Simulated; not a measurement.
# C2HAlCl2: reading failed and doubtful runs

Aim: try 3 inputs for C2HAlCl2 as typed, read how each ends, and find what has to change.

Computed with an electronic-structure code, Gaussian basis. Level: the settings change from run to run.

## (1) The relaxed structure

The geometry comes from an earlier relaxation with PBE0-D4 in a triple-zeta def2 set; it is a stationary point.

SMILES `C#[C][Al]([Cl])[Cl]`, 6 atoms, charge 0, spin multiplicity 1.

Atoms are counted from 1 here; the program's logs count them from 0.

Bond lengths: C1–C2 1.209 Å, C1–H6 1.067 Å, C2–Al3 1.880 Å, Al3–Cl4 2.075 Å, Al3–Cl5 2.075 Å. Angles: C2–C1–H6 180.0°, C1–C2–Al3 179.8°, C2–Al3–Cl4 120.5°, C2–Al3–Cl5 120.6°, Cl4–Al3–Cl5 118.9°.

## (2) Attempt 1

in.yaml

```yaml
crystal:
  periodic: [false, false, false]
  atoms:
    - {symbol: C, position_ang: [1.376631, -0.077230, 1.335322]}
    - {symbol: C, position_ang: [0.515134, -0.032349, 0.488620]}
    - {symbol: Al, position_ang: [-0.826906, 0.030803, -0.825997]}
    - {symbol: Cl, position_ang: [-2.210246, -1.506750, -0.993796]}
    - {symbol: Cl, position_ang: [-0.949743, 1.637972, -2.132761]}
    - {symbol: H, position_ang: [2.137231, -0.116447, 2.082511]}
basis:
  gaussian: {orbitals: aug-cc-pVTZ, fitting: {mean_field: cc-pVTZ-jkfit}}
magnetization: {spin_polarized: true, initial_magnetization: 0}
hamiltonian: {xc: {name: CCSD(T)}, pseudopotentials: {relativity: scalar}}
```

Started as:

```sh
$ dft run in.yaml --threads 4 --pin off --events-out ev --progress --plain --max-ram 10444MiB
```

Standard output:

```text
Error: YAML parse error: error: line 13 column 19: hamiltonian.xc: no functional is named "CCSD(T)"; the names, which are not case-sensitive, are SVWN5, SPW92, PBE, PBE0, PBEsol, revPBE, revPBE0, RPBE, rPW86-PBE, HSE06, wPBEh, LC-wPBE, HISS, HF, BLYP, B3LYP, B3LYP5, BHLYP, CAM-B3LYP, r2SCAN, r2SCANh, r2SCAN0, r2SCAN50, B97, wB97, wB97X, wB97X-V, B97M-V, wB97M-V, B2PLYP, B2GP-PLYP, PBE0-DH, PBE-QIDH
  --> <input>:13:19
   |
11 |   gaussian: {orbitals: aug-cc-pVTZ, fitting: {mean_field: cc-pVTZ-jkfit}}
12 | magnetization: {spin_polarized: true, initial_magnetization: 0}
13 | hamiltonian: {xc: {name: CCSD(T)}, pseudopotentials: {relativity: scalar}}
   |                   ^ hamiltonian.xc: no functional is named "CCSD(T)"; the names, which are not case-sensitive, are SVWN5, SPW92, PBE, PBE0, PBEsol, revPBE, revPBE0, RPBE, rPW86-PBE, HSE06, wPBEh, LC-wPBE, HISS, HF, BLYP, B3LYP, B3LYP5, BHLYP, CAM-B3LYP, r2SCAN, r2SCANh, r2SCAN0, r2SCAN50, B97, wB97, wB97X, wB97X-V, B97M-V, wB97M-V, B2PLYP, B2GP-PLYP, PBE0-DH, PBE-QIDH
```

Run time: 0.05 s. Hardware: 4 threads of Arm Neoverse V2, shared host.

Diagnosis: The program refused the input. The method's name isn't one that the program takes here. To mend it, set xc to hf, put the coupled-cluster method under correlation, and drop any dispersion key.

## (3) Attempt 2

in.yaml

```yaml
crystal:
  periodic: [false, false, false]
  atoms:
    - {symbol: C, position_ang: [3.028588, -0.169906, 2.937709]}
    - {symbol: C, position_ang: [1.133295, -0.071167, 1.074964]}
    - {symbol: Al, position_ang: [-1.819194, 0.067768, -1.817194]}
    - {symbol: Cl, position_ang: [-4.862540, -3.314851, -2.186351]}
    - {symbol: Cl, position_ang: [-2.089435, 3.603539, -4.692073]}
    - {symbol: H, position_ang: [4.701907, -0.256182, 4.581523]}
basis:
  gaussian: {orbitals: cc-pVTZ, final_grid: {core_spheres: 20, valence_spheres: 16, degree: 47}}
total_charge: -1
magnetization: {spin_polarized: true, initial_magnetization: 1}
hamiltonian: {xc: {name: RPBE}, dispersion: d3bj}
output: {forces: true}
```

Same command.

Standard output:

```text
Functional definition: RPBE
  name "RPBE"
  cite "Hammer, Hansen & Nørskov, Phys. Rev. B 59, 7413 (1999) doi:10.1103/PhysRevB.59.7413"
  cite "Perdew, Burke & Ernzerhof, Phys. Rev. Lett. 77, 3865 (1996) doi:10.1103/PhysRevLett.77.3865"
  parameter kappa = 0.804
  parameter beta = 0.06672455060314922
  exchange = rpbe_x(kappa = kappa, mu = beta*pi^2/3)
  correlation = pbe_c(beta = beta)
1207 factors; their error is unknown
mean field evaluation 1: about -33705.5738 eV, gradient 2.5e1 eV
mean field evaluation 2: about -33053.9656 eV, gradient 1.7e2 eV
mean field evaluation 4: about -33501.3311 eV, gradient 1.3e2 eV
mean field evaluation 8: about -33713.9564 eV, gradient 1.2e1 eV
mean field evaluation 16: about -33716.9772 eV, gradient 1.3e0 eV
mean field evaluation 32: about -33716.9807 eV, gradient 1.0e-2 eV
mean field evaluation 64: about -33710.4588 eV, gradient 2.7e1 eV
mean field evaluation 96: about -33717.1057 eV, gradient 6.6e-4 eV
mean field evaluation 128: about -33717.1057 eV, gradient 3.4e-10 eV
Error: SIGTERM received: run cancelled behind 159 evaluations of the mean field
```

Run time: 91 s. Hardware: 4 threads of Arm Neoverse V2, shared host.

Diagnosis: Time ran out. The geometry is stretched to more than twice its size. The shortest distance is 2.35 Å (C1–H6), against 1.07 Å in the relaxed molecule. It also asks for charge -1 and multiplicity 2, another species or state than the molecule above. Fix: use the relaxed coordinates, and set charge and spin to those of the species named.

## (4) Attempt 3

in.yaml

```yaml
crystal:
  periodic: [false, false, false]
  atoms:
    - {symbol: C, position_ang: [1.376631, -0.077230, 1.335322]}
    - {symbol: C, position_ang: [0.515134, -0.032349, 0.488620]}
    - {symbol: Al, position_ang: [-0.826906, 0.030803, -0.825997]}
    - {symbol: Cl, position_ang: [-2.210246, -1.506750, -0.993796]}
    - {symbol: Cl, position_ang: [-0.949743, 1.637972, -2.132761]}
    - {symbol: H, position_ang: [2.137231, -0.116447, 2.082511]}
basis:
  gaussian: {orbitals: def2-mTZVPP}
hamiltonian: {xc: {name: CCSD(T)}, dispersion: d3bj}
output: {forces: true}
```

The command is unchanged.

Standard output:

```text
Error: YAML parse error: error: line 12 column 19: hamiltonian.xc: no functional is named "CCSD(T)"; the names, which are not case-sensitive, are SVWN5, SPW92, PBE, PBE0, PBEsol, revPBE, revPBE0, RPBE, rPW86-PBE, HSE06, wPBEh, LC-wPBE, HISS, HF, BLYP, B3LYP, B3LYP5, BHLYP, CAM-B3LYP, r2SCAN, r2SCANh, r2SCAN0, r2SCAN50, B97, wB97, wB97X, wB97X-V, B97M-V, wB97M-V, B2PLYP, B2GP-PLYP, PBE0-DH, PBE-QIDH
  --> <input>:12:19
   |
10 | basis:
11 |   gaussian: {orbitals: def2-mTZVPP}
12 | hamiltonian: {xc: {name: CCSD(T)}, dispersion: d3bj}
   |                   ^ hamiltonian.xc: no functional is named "CCSD(T)"; the names, which are not case-sensitive, are SVWN5, SPW92, PBE, PBE0, PBEsol, revPBE, revPBE0, RPBE, rPW86-PBE, HSE06, wPBEh, LC-wPBE, HISS, HF, BLYP, B3LYP, B3LYP5, BHLYP, CAM-B3LYP, r2SCAN, r2SCANh, r2SCAN0, r2SCAN50, B97, wB97, wB97X, wB97X-V, B97M-V, wB97M-V, B2PLYP, B2GP-PLYP, PBE0-DH, PBE-QIDH
13 | output: {forces: true}
   |
```

It took 0.05 s on 4 threads of Arm Neoverse V2, shared host.

Diagnosis: The program refused the input. The method's name isn't one that the program takes here. Fix: set xc to hf, put the coupled-cluster method under correlation, and drop any dispersion key.

## (5) How the tries ended

```tsv
attempt	level	ended	cause	time
1	CCSD(T)/aug-cc-pVTZ	refused	the method's name isn't one that the program takes here	0.05 s
2	RPBE/cc-pVTZ	timeout	the geometry is stretched to more than twice its size	91 s
3	CCSD(T)/def2-mTZVPP	refused	the method's name isn't one that the program takes here	0.05 s
```

**Reading.** 2 refused, 1 timeout. A refusal costs next to no computing time.
